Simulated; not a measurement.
## MoPd under changes of volume

One of the cells (15.492 Å³/atom); the others are scaled copies at fixed shape and fractional positions:

```
Pd Mo
1.0
     1.38767    0.80117    4.64477
    -1.38767    0.80117    4.64477
     0.00000   -1.60234    4.64477
Pd Mo
1 1
Direct
  0.50000 0.50000 0.50000
  0.00000 0.00000 0.00000
```

The cell comes from a database or a generator and needn't be the stable form of this composition.

```yaml
Program: an electronic-structure code
Functional: PBEsol
Potentials_or_basis: built-in PAW
Cutoff: "420 eV (not typed: the program's choice for these potentials)"
k_mesh: 11 × 11 × 11
Occupations: fermi-dirac, width 0.05 eV
Spin: no spin polarisation
```

```tsv
volume (Å³/atom)	energy over the lowest point (meV/atom)	pressure (GPa)
14.562	3.32	4.5
14.872	0.00	-0.9
15.182	6.53	-5.7
15.492	?	?
15.801	44.81	-13.7
16.111	74.66	-17.0
16.421	110.57	-19.9
```

Task: What does the run at 15.492 Å³/atom give?

Result: Energy over the lowest point 21.80 meV/atom; pressure -9.9 GPa.

Worked out: A Birch-Murnaghan fit of order 3 (a polynomial in V^(-2/3)) to the other rows has its minimum at 14.82 Å³/atom with B0 = V·E''(V) = 250 GPa and B' = 4.9 at fixed shape and positions, which overstates the stiffness. It gives 21.85 meV/atom at 15.492 Å³/atom, against the run's 21.80, and -dE/dV = -10.0 GPa, against -9.9.

Energies are extrapolated to zero smearing.

Caveats: the PAW data sets come from PBE, with cores solved anew for the run's functional, which leaves a small shift of forces and pressure.

Timing: 7 timed runs behind this (PBEsol single point; inputs of 2 atoms) took 2.7 to 4.1 s of wall time each (median 2.8 s), on one thread of Intel Xeon at 2.3 GHz. Launch command: `dft run input.yaml --threads 1 --pin off --max-ram 3584MiB --backend cpu --events-out ev --progress --plain --runs-dir out`. The hosts were shared with other jobs. The program was a development build.
